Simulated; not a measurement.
# BrH₆N₃Ti: one molecule under many settings

How do the results and run time of BrH₆N₃Ti respond when the settings are drawn wide?

Method: the settings change from run to run; program: unnamed code, Gaussian basis.

### 1 The molecule

The geometry comes from an earlier relaxation with PBE0-D4 in a triple-zeta def2 set; it is a stationary point, not always the lowest conformer.

SMILES `[NH2][Ti]([NH2])([NH2])[Br]`, 11 atoms, charge 0, spin multiplicity 1.

Atoms are counted from 1 here; the program's logs count them from 0.

Bond lengths: N1–Ti2 1.869 Å, N1–H6 1.012 Å, N1–H7 1.009 Å, Ti2–N3 1.869 Å, Ti2–N4 1.869 Å, Ti2–Br5 2.400 Å, N3–H8 1.012 Å, N3–H9 1.009 Å, N4–H10 1.012 Å, N4–H11 1.009 Å. Angles: Ti2–N1–H6 122.7°, Ti2–N1–H7 126.2°, H6–N1–H7 110.5°, N1–Ti2–N3 107.2°, N1–Ti2–N4 107.2°, N1–Ti2–Br5 111.7°, N3–Ti2–N4 107.2°, N3–Ti2–Br5 111.7°, N4–Ti2–Br5 111.7°, Ti2–N3–H8 122.7°, Ti2–N3–H9 126.2°, H8–N3–H9 110.6°, Ti2–N4–H10 122.7°, Ti2–N4–H11 126.2°, H10–N4–H11 110.5°.

### 2 r2SCAN0/ANO-RCC-VTZP

Options: finite nuclei, D4 dispersion.

in.yaml

```yaml
crystal:
  periodic: [false, false, false]
  atoms:
    - {symbol: N, position_ang: [-1.555957, 0.608515, -0.516416]}
    - {symbol: Ti, position_ang: [0.203444, 0.371144, 0.068985]}
    - {symbol: N, position_ang: [0.131707, -0.659344, 1.627012]}
    - {symbol: N, position_ang: [1.082696, -0.649515, -1.227053]}
    - {symbol: Br, position_ang: [1.305063, 2.470303, 0.443200]}
    - {symbol: H, position_ang: [-2.187147, 1.276577, -0.092516]}
    - {symbol: H, position_ang: [-1.966262, 0.212508, -1.349044]}
    - {symbol: H, position_ang: [0.926470, -0.773932, 2.243145]}
    - {symbol: H, position_ang: [-0.697958, -1.057481, 2.041238]}
    - {symbol: H, position_ang: [1.415866, -0.256783, -2.098346]}
    - {symbol: H, position_ang: [1.407279, -1.598992, -1.119406]}
basis:
  gaussian: {orbitals: ANO-RCC-VTZP, nuclear_model: gaussian}
hamiltonian: {xc: {name: r2SCAN0}, dispersion: d4}
output: {forces: true}
```

Command:

```
dft run in.yaml --threads 4 --pin off --events-out ev --progress --plain --max-ram 11315MiB
```

Log (excerpt; [...] marks lines left out):

```text
Functional definition: r2SCAN0
  name "r2SCAN0"
  cite "Bursch, Neugebauer, Ehlert & Grimme, J. Chem. Phys. 156, 134105 (2022) doi:10.1063/5.0086040"
  cite "Furness, Kaplan, Ning, Perdew & Sun, J. Phys. Chem. Lett. 11, 8208 (2020) doi:10.1021/acs.jpclett.0c02405"
  cite "Furness, Kaplan, Ning, Perdew & Sun, J. Phys. Chem. Lett. 11, 9248 (2020) doi:10.1021/acs.jpclett.0c03077"
  parent r2scan
[...]
2156 factors; their error is unknown
[...]
mean field -98725.51793385 eV, -3628.0958655094 hartree, gradient 4.3e-5 eV, S^2 0.000000; 0 other end points of the search recorded, 0 dependent functions left out
[...]
reference -98725.51794919 eV, -3628.0958660733 hartree; 42, 42 occupied and 234, 234 virtual orbitals, 2156 factors
Total energy: -98725.60280335 eV, -3628.0989844059 hartree
Relativity: scalar
Atom 0 at    -1.555957     0.608515    -0.516416 Å, force    -0.095447     0.052105    -0.048216 eV/Å
Atom 1 at     0.203444     0.371144     0.068985 Å, force    -0.020483    -0.038736    -0.007395 eV/Å
Atom 2 at     0.131707    -0.659344     1.627012 Å, force     0.000172    -0.027373     0.115913 eV/Å
Atom 3 at     1.082696    -0.649515    -1.227053 Å, force     0.087245    -0.040383    -0.069997 eV/Å
Atom 4 at     1.305063     2.470303     0.443200 Å, force    -0.051534    -0.098158    -0.017520 eV/Å
Atom 5 at    -2.187147     1.276577    -0.092516 Å, force     0.126439    -0.157072    -0.111009 eV/Å
Atom 6 at    -1.966262     0.212508    -1.349044 Å, force     0.076422     0.102130     0.194737 eV/Å
Atom 7 at     0.926470    -0.773932     2.243145 Å, force    -0.192696     0.012906    -0.125266 eV/Å
Atom 8 at    -0.697958    -1.057481     2.041238 Å, force     0.202121     0.084722    -0.078391 eV/Å
Atom 9 at     1.415866    -0.256783    -2.098346 Å, force    -0.066977    -0.109300     0.191247 eV/Å
Atom 10 at     1.407279    -1.598992    -1.119406 Å, force    -0.065263     0.219158    -0.044103 eV/Å
Dipole moment:    -0.304792    -0.580706    -0.103486 e Å
```

Wall time 31 s (4 threads of Arm Neoverse V1, shared host); peak memory 1.6 GiB.

Largest force 0.233 eV/Å, dipole 3.19 D.

### 3 PBEsol/x2c-TZVPPall

Set apart from the defaults: multiplicity 3, atoms shaken by 0.03 Å, finite nuclei, high accuracy, the search for lower states set to off.

in.yaml

```yaml
crystal:
  periodic: [false, false, false]
  atoms:
    - {symbol: N, position_ang: [-1.551110, 0.561425, -0.457154]}
    - {symbol: Ti, position_ang: [0.270921, 0.330797, 0.177962]}
    - {symbol: N, position_ang: [0.126658, -0.646346, 1.609390]}
    - {symbol: N, position_ang: [1.094244, -0.680765, -1.227210]}
    - {symbol: Br, position_ang: [1.276909, 2.428390, 0.465856]}
    - {symbol: H, position_ang: [-2.188372, 1.279354, -0.047336]}
    - {symbol: H, position_ang: [-1.981741, 0.252214, -1.343602]}
    - {symbol: H, position_ang: [0.932973, -0.803026, 2.191278]}
    - {symbol: H, position_ang: [-0.704730, -1.046836, 2.007433]}
    - {symbol: H, position_ang: [1.444316, -0.243283, -2.102676]}
    - {symbol: H, position_ang: [1.380163, -1.592379, -1.111610]}
basis:
  gaussian: {orbitals: x2c-TZVPPall, nuclear_model: gaussian}
magnetization: {spin_polarized: true, initial_magnetization: 2}
hamiltonian: {xc: {name: PBEsol}}
accuracy: high
scf: {lower_state_search: off}
```

Same command.

Log (excerpt; [...] marks lines left out):

```text
Functional definition: PBEsol
  name "PBEsol"
  cite "Perdew et al., Phys. Rev. Lett. 100, 136406 (2008) doi:10.1103/PhysRevLett.100.136406"
  cite "Perdew, Burke & Ernzerhof, Phys. Rev. Lett. 77, 3865 (1996) doi:10.1103/PhysRevLett.77.3865"
  parent pbesol
[...]
5029 factors; integrals over basis functions are off by at most 4.4e-8 eV
[...]
mean field -98614.73747192 eV, -3624.0247586234 hartree, gradient 2.0e-8 eV, S^2 2.003763; 0 other end points of the search recorded, 0 dependent functions left out
reference -98614.73747711 eV, -3624.0247588139 hartree; 43, 41 occupied and 246, 248 virtual orbitals, 5029 factors
Total energy: -98614.73747711 eV, -3624.0247588139 hartree
Relativity: scalar
Checks for a lower state left out: stability, starts, cluster_reference, orbital_swaps, neighbouring_geometries, increment
```

Wall time 35 s (4 threads of Arm Neoverse V1, shared host); peak memory 1.8 GiB.

⟨S²⟩ 2.004.

### 4 r2SCAN50/def2-mTZVP

Options: atoms shaken by 0.03 Å, relativity set to none, the search for lower states set to light.

in.yaml

```yaml
crystal:
  periodic: [false, false, false]
  atoms:
    - {symbol: N, position_ang: [-1.574666, 0.617406, -0.502697]}
    - {symbol: Ti, position_ang: [0.184594, 0.323047, 0.064775]}
    - {symbol: N, position_ang: [0.158553, -0.640341, 1.611339]}
    - {symbol: N, position_ang: [1.099526, -0.714660, -1.228488]}
    - {symbol: Br, position_ang: [1.340710, 2.445112, 0.470352]}
    - {symbol: H, position_ang: [-2.185941, 1.253926, -0.115130]}
    - {symbol: H, position_ang: [-2.010009, 0.190565, -1.359689]}
    - {symbol: H, position_ang: [0.901145, -0.813918, 2.259461]}
    - {symbol: H, position_ang: [-0.695617, -1.088548, 2.040090]}
    - {symbol: H, position_ang: [1.444127, -0.272739, -2.098670]}
    - {symbol: H, position_ang: [1.416629, -1.609027, -1.095010]}
basis:
  gaussian: {orbitals: def2-mTZVP}
hamiltonian: {xc: {name: r2SCAN50}, pseudopotentials: {relativity: none}}
scf: {lower_state_search: light}
```

Launched as before.

Log (excerpt; [...] marks lines left out):

```text
Functional definition: r2SCAN50
  name "r2SCAN50"
  cite "Bursch, Neugebauer, Ehlert & Grimme, J. Chem. Phys. 156, 134105 (2022) doi:10.1063/5.0086040"
  cite "Furness, Kaplan, Ning, Perdew & Sun, J. Phys. Chem. Lett. 11, 8208 (2020) doi:10.1021/acs.jpclett.0c02405"
  cite "Furness, Kaplan, Ning, Perdew & Sun, J. Phys. Chem. Lett. 11, 9248 (2020) doi:10.1021/acs.jpclett.0c03077"
  parent r2scan
[...]
1339 factors; integrals over basis functions are off by at most 1.0e-3 eV
[...]
mean field -97728.02016498 eV, -3591.4384986318 hartree, gradient 4.9e-5 eV, S^2 0.000000; 0 other end points of the search recorded, 0 dependent functions left out
reference -97728.02017260 eV, -3591.4384989118 hartree; 42, 42 occupied and 102, 102 virtual orbitals, 1339 factors
Total energy: -97728.02017260 eV, -3591.4384989118 hartree
```

Run time: 5.5 s. Hardware: 4 threads of Arm Neoverse V1, shared host; peak memory 0.41 GiB.

### 5 BHLYP/def2-SVPD

This run has unrestricted orbitals, D3(BJ) dispersion.

in.yaml

```yaml
crystal:
  periodic: [false, false, false]
  atoms:
    - {symbol: N, position_ang: [-1.555957, 0.608515, -0.516416]}
    - {symbol: Ti, position_ang: [0.203444, 0.371144, 0.068985]}
    - {symbol: N, position_ang: [0.131707, -0.659344, 1.627012]}
    - {symbol: N, position_ang: [1.082696, -0.649515, -1.227053]}
    - {symbol: Br, position_ang: [1.305063, 2.470303, 0.443200]}
    - {symbol: H, position_ang: [-2.187147, 1.276577, -0.092516]}
    - {symbol: H, position_ang: [-1.966262, 0.212508, -1.349044]}
    - {symbol: H, position_ang: [0.926470, -0.773932, 2.243145]}
    - {symbol: H, position_ang: [-0.697958, -1.057481, 2.041238]}
    - {symbol: H, position_ang: [1.415866, -0.256783, -2.098346]}
    - {symbol: H, position_ang: [1.407279, -1.598992, -1.119406]}
basis:
  gaussian: {orbitals: def2-SVPD}
magnetization: {spin_polarized: true, initial_magnetization: 0}
hamiltonian: {xc: {name: BHLYP}, dispersion: d3bj}
output: {forces: true}
```

Same command.

Log (excerpt; [...] marks lines left out):

```text
Functional definition: BHLYP
  name "BHLYP"
  cite "Becke, J. Chem. Phys. 98, 1372 (1993) doi:10.1063/1.464304"
  cite "Becke, Phys. Rev. A 38, 3098 (1988) doi:10.1103/PhysRevA.38.3098"
  cite "Lee, Yang & Parr, Phys. Rev. B 37, 785 (1988) doi:10.1103/PhysRevB.37.785"
[...]
1807 factors; integrals over basis functions are off by at most 1.1e-3 eV
[...]
mean field -97715.47073342 eV, -3590.9773155282 hartree, gradient 7.1e-5 eV, S^2 0.000000; 0 other end points of the search recorded, 0 dependent functions left out
[...]
reference -97715.47095378 eV, -3590.9773236263 hartree; 42, 42 occupied and 141, 141 virtual orbitals, 1807 factors
Total energy: -97715.90196549 eV, -3590.9931630144 hartree
Atom 0 at    -1.555957     0.608515    -0.516416 Å, force     0.065506     0.063440     0.010405 eV/Å
Atom 1 at     0.203444     0.371144     0.068985 Å, force    -0.193561    -0.368649    -0.066374 eV/Å
Atom 2 at     0.131707    -0.659344     1.627012 Å, force     0.026501     0.087392    -0.009016 eV/Å
Atom 3 at     1.082696    -0.649515    -1.227053 Å, force     0.027890     0.077452     0.039903 eV/Å
Atom 4 at     1.305063     2.470303     0.443200 Å, force     0.035880     0.068424     0.012247 eV/Å
Atom 5 at    -2.187147     1.276577    -0.092516 Å, force     0.110311    -0.103248    -0.044342 eV/Å
Atom 6 at    -1.966262     0.212508    -1.349044 Å, force     0.079859     0.021082     0.121215 eV/Å
Atom 7 at     0.926470    -0.773932     2.243145 Å, force    -0.106922     0.022975    -0.113325 eV/Å
Atom 8 at    -0.697958    -1.057481     2.041238 Å, force     0.100040     0.048988    -0.095322 eV/Å
Atom 9 at     1.415866    -0.256783    -2.098346 Å, force    -0.067669    -0.041859     0.136003 eV/Å
Atom 10 at     1.407279    -1.598992    -1.119406 Å, force    -0.077836     0.124003     0.008605 eV/Å
Dipole moment:    -0.310980    -0.592500    -0.105593 e Å
```

Run time: 11 s. Hardware: 4 threads of Arm Neoverse V1, shared host; peak memory 0.9 GiB.

Largest force 0.422 eV/Å, dipole 3.25 D, ⟨S²⟩ 0.000.

(Part 1 of 2 ends here.)
